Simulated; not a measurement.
# GeF+ (singlet): correlated methods under varied settings

What do other methods and options give for GeF+ (singlet) at this geometry, and how long do they take?

Computed with an electronic-structure code, Gaussian basis. Level: the settings change from run to run.

8 further runs of the same task are left out: 4 for a known fault of the program, 4 set aside as unsound or not needed.

### Step 1. What is computed

The geometry is a PBE0/def2-TZVP stationary point (not a proven minimum). No spin-orbit coupling is included. The filled d shell of Ge may be among the frozen orbitals whatever the setting's name suggests; the logs give the count.

2 atoms, charge 1, spin multiplicity 1.

Atoms are counted from 1 here; the program's logs count them from 0.

Bond lengths: Ge1–F2 1.676 Å.

Geometry (Å):

```xyz
2

Ge    0.0000    0.0000    0.0000
F     0.0000    0.0000    1.6763
```

### Step 2. MP2 on RHF/6-31G

in.yaml reads:

```yaml
crystal:
  periodic: [false, false, false]
  atoms:
    - {symbol: Ge, position_ang: [0.000000, 0.000000, 0.000000]}
    - {symbol: F, position_ang: [0.000000, 0.000000, 1.676300]}
basis:
  gaussian: {orbitals: 6-31G, fitting: {mean_field: def2-universal-jkfit}}
total_charge: 1
magnetization: {spin_polarized: false}
hamiltonian: {pseudopotentials: {relativity: none}}
correlation: {method: mp2, electrons: outside_noble_gas}
output: {forces: true}
```

Run with:

```bash
> dft run in.yaml --threads 1 --pin off --events-out ev --progress --plain --max-ram 2393MiB
```

Standard output:

```text
Functional definition: HF
  name "HF"
  cite "Fock, Z. Phys. 61, 126 (1930) doi:10.1007/BF01340294"
  parent pbe
  exchange = exact_x
  correlation = 0
343 factors; integrals over basis functions are off by at most 3.6e-3 eV
mean field evaluation 1: about -59154.0653 eV, gradient 6.9e1 eV
mean field evaluation 2: about -59153.9014 eV, gradient 7.3e1 eV
mean field evaluation 4: about -59162.5809 eV, gradient 1.3e0 eV
mean field evaluation 8: about -59162.5887 eV, gradient 1.7e-6 eV
mean field -59162.58871400 eV, -2174.1850333964 hartree, gradient 1.7e-6 eV, S^2 0.000000; 0 other end points of the search recorded, 0 dependent functions left out
15 core orbitals not correlated: weight in the atoms' cores, before any rotation towards them, 0.915 or more for the frozen orbitals, at most 0.083 for the correlated occupied ones
reference -59162.58871400 eV, -2174.1850333964 hartree; 5, 5 occupied and 18, 18 virtual orbitals, 343 factors
second order -4.61580237 eV of doubles, -0.00000000 eV of singles
the calculation of the forces begins
Total energy: -59167.20451637 eV, -2174.3546610049 hartree
Atom 0 at     0.000000     0.000000     0.000000 Å, force    -0.000000    -0.000000    -1.968866 eV/Å
Atom 1 at     0.000000     0.000000     1.676300 Å, force     0.000000     0.000000     1.968866 eV/Å
Dipole moment:    -0.000000    -0.000000    -0.662557 e Å
```

It took 0.3 s on 1 thread of Arm Neoverse V1, shared host.

### Step 3. MP2 on UHF/6-31G*

in.yaml reads:

```yaml
crystal:
  periodic: [false, false, false]
  atoms:
    - {symbol: Ge, position_ang: [0.000000, 0.000000, 0.000000]}
    - {symbol: F, position_ang: [0.000000, 0.000000, 1.676300]}
basis:
  gaussian: {orbitals: "6-31G*"}
total_charge: 1
magnetization: {spin_polarized: true, initial_magnetization: 0}
correlation: {method: mp2, electrons: valence}
```

Same command.

Standard output:

```text
Functional definition: HF
  name "HF"
  cite "Fock, Z. Phys. 61, 126 (1930) doi:10.1007/BF01340294"
  parent pbe
  exchange = exact_x
  correlation = 0
435 factors; integrals over basis functions are off by at most 9.5e-4 eV
mean field evaluation 1: about -59156.0597 eV, gradient 4.9e1 eV
mean field evaluation 2: about -59156.0668 eV, gradient 4.9e1 eV
mean field evaluation 4: about -59164.5975 eV, gradient 3.1e0 eV
mean field evaluation 8: about -59164.6603 eV, gradient 1.1e-1 eV
mean field evaluation 16: about -59157.0748 eV, gradient 1.8e1 eV
mean field -59164.66051842 eV, -2174.2611708047 hartree, gradient 2.5e-6 eV, S^2 0.000000; 0 other end points of the search recorded, 0 dependent functions left out
10 core orbitals not correlated: weight in the atoms' cores, before any rotation towards them, 1.000 or more for the frozen orbitals, at most 0.000 for the correlated occupied ones
reference -59164.66051842 eV, -2174.2611708047 hartree; 10, 10 occupied and 30, 30 virtual orbitals, 435 factors
second order -10.99060527 eV of doubles, -0.00000000 eV of singles
Total energy: -59175.65112369 eV, -2174.6650680985 hartree
```

Wall time 0.69 s (1 thread of Arm Neoverse V1, shared host).

From the report: ⟨S²⟩ of the determinant 0.000 (pure singlet: 0.00).

### Step 4. CCSDT(Q)/B on RHF/STO-3G

in.yaml reads:

```yaml
crystal:
  periodic: [false, false, false]
  atoms:
    - {symbol: Ge, position_ang: [0.000000, 0.000000, 0.000000]}
    - {symbol: F, position_ang: [0.000000, 0.000000, 1.676300]}
basis:
  gaussian: {orbitals: STO-3G}
total_charge: 1
magnetization: {spin_polarized: false}
correlation: {method: ccsdt_q_b, electrons: outside_noble_gas}
accuracy: high
```

Launched as before.

Standard output, shortened:

```text
Functional definition: HF
  name "HF"
  cite "Fock, Z. Phys. 61, 126 (1930) doi:10.1007/BF01340294"
  parent pbe
[...]
299 factors; integrals over basis functions are off by at most 4.8e-8 eV
[...]
mean field -58493.08067381 eV, -2149.5810667285 hartree, gradient 1.9e-8 eV, S^2 0.000000; 0 other end points of the search recorded, 0 dependent functions left out
15 core orbitals not correlated, not the lowest: weight in the atoms' cores, before any rotation towards them, 0.961 or more for the frozen orbitals, at most 0.020 for the correlated occupied ones
reference -58493.08067381 eV, -2149.5810667285 hartree; 5, 5 occupied and 3, 3 virtual orbitals, 299 factors
second order -1.89699208 eV of doubles, -0.00000000 eV of singles
cycle   1  -1.71380384 eV  change    1.8e-1 eV  update   1.8e-1
[...]
cycle  24  -2.48619749 eV  change   6.1e-10 eV  update  4.6e-10
perturbative correction 0.00024788 eV, 0.0000091094 hartree
Total energy: -58495.56662342 eV, -2149.6724236917 hartree
```

Wall time 0.57 s (1 thread of Arm Neoverse V1, shared host).

From the report: correlation -2.4859 eV; T1 0.041; largest double amplitude 0.09.

### Step 5. MP2 on RHF/cc-pVTZ

in.yaml reads:

```yaml
crystal:
  periodic: [false, false, false]
  atoms:
    - {symbol: Ge, position_ang: [0.000000, 0.000000, 0.000000]}
    - {symbol: F, position_ang: [0.000000, 0.000000, 1.676300]}
basis:
  gaussian: {orbitals: cc-pVTZ}
total_charge: 1
magnetization: {spin_polarized: false}
correlation: {method: mp2, electrons: valence}
output: {forces: true}
```

The command is unchanged.

Standard output, shortened:

```text
Functional definition: HF
  name "HF"
  cite "Fock, Z. Phys. 61, 126 (1930) doi:10.1007/BF01340294"
  parent pbe
[...]
474 factors; integrals over basis functions are off by at most 1.0e-3 eV
[...]
mean field -59174.65948649 eV, -2174.6286261036 hartree, gradient 1.7e-6 eV, S^2 0.000000; 0 other end points of the search recorded, 0 dependent functions left out
10 core orbitals not correlated: weight in the atoms' cores, before any rotation towards them, 1.000 or more for the frozen orbitals, at most 0.000 for the correlated occupied ones
reference -59174.65948649 eV, -2174.6286261036 hartree; 10, 10 occupied and 53, 53 virtual orbitals, 474 factors
second order -10.58078431 eV of doubles, -0.00000000 eV of singles
[...]
Total energy: -59185.24027080 eV, -2175.0174627552 hartree
Atom 0 at     0.000000     0.000000     0.000000 Å, force     0.000000    -0.000000     0.148544 eV/Å
Atom 1 at     0.000000     0.000000     1.676300 Å, force    -0.000000     0.000000    -0.148544 eV/Å
Dipole moment:    -0.000000     0.000000    -0.582891 e Å
```

It took 1.3 s on 1 thread of Arm Neoverse V1, shared host.

### Step 6. CCSDT(Q)/B/cc-pVDZ

in.yaml reads:

```yaml
crystal:
  periodic: [false, false, false]
  atoms:
    - {symbol: Ge, position_ang: [0.000000, 0.000000, 0.000000]}
    - {symbol: F, position_ang: [0.000000, 0.000000, 1.676300]}
basis:
  gaussian: {orbitals: cc-pVDZ}
total_charge: 1
magnetization: {spin_polarized: true, initial_magnetization: 0}
hamiltonian: {xc: {name: PBE}}
correlation: {method: ccsdt_q_b, electrons: outside_noble_gas}
```

Same command.

Standard output, shortened:

```text
Functional definition: PBE
  name "PBE"
  cite "Perdew, Burke & Ernzerhof, Phys. Rev. Lett. 77, 3865 (1996) doi:10.1103/PhysRevLett.77.3865"
  parent pbe
[...]
748 factors; integrals over basis functions are off by at most 1.4e-7 eV
[...]
mean field -59215.41267599 eV, -2176.1262781943 hartree, gradient 1.3e-6 eV, S^2 0.000000; 0 other end points of the search recorded, 0 dependent functions left out
15 core orbitals not correlated: weight in the atoms' cores, before any rotation towards them, 0.932 or more for the frozen orbitals, at most 0.067 for the correlated occupied ones
reference -59170.67813646 eV, -2174.4823141888 hartree; 5, 5 occupied and 21, 21 virtual orbitals, 748 factors
second order -7.47147549 eV of doubles, -0.53416736 eV of singles
cycle   1  -6.99627991 eV  change    9.6e-1 eV  update   1.7e-1
[...]
cycle  16  -7.82354788 eV  change    8.9e-8 eV  update   2.0e-7
perturbative correction -0.03603535 eV, -0.0013242745 hartree
Total energy: -59178.53771969 eV, -2174.7711485450 hartree
```

Run time: 8.5 s. Hardware: 1 thread of Arm Neoverse V1, shared host.

From the report: ⟨S²⟩ of the determinant 0.000 (pure singlet: 0.00); correlation -7.8596 eV; T1 0.022; largest double amplitude 0.09. The orbitals are Kohn-Sham ones, so correlation energy and T1 don't compare with those on Hartree-Fock orbitals.

### Step 7. The runs in one table

| level | correlated | functions | energy (eV) | time |
| --- | --- | --- | --- | --- |
| MP2 on RHF/6-31G | outside noble gas | 38 | -59167.2045 | 0.3 s |
| MP2 on UHF/6-31G* | valence | 50 | -59175.6511 | 0.69 s |
| CCSDT(Q)/B on RHF/STO-3G | outside noble gas | 23 | -58495.5666 | 0.57 s |
| MP2 on RHF/cc-pVTZ | valence | 73 | -59185.2403 | 1.3 s |
| CCSDT(Q)/B/cc-pVDZ (on PBE orbitals) | outside noble gas | 41 | -59178.5377 | 8.5 s |

### Step 8. Summary of results

| quantity | value |
| --- | --- |
| runs | 5 |
| quickest | MP2 on RHF/6-31G, 0.3 s |
| slowest | CCSDT(Q)/B/cc-pVDZ (on PBE orbitals), 8.5 s |

In words: Total energies in different bases, with other cores or another treatment of relativity can't be set against each other. CCSDT(Q)/B/cc-pVDZ (on PBE orbitals) took 28 times as long as MP2 on RHF/6-31G; the jobs differ in more than the method.
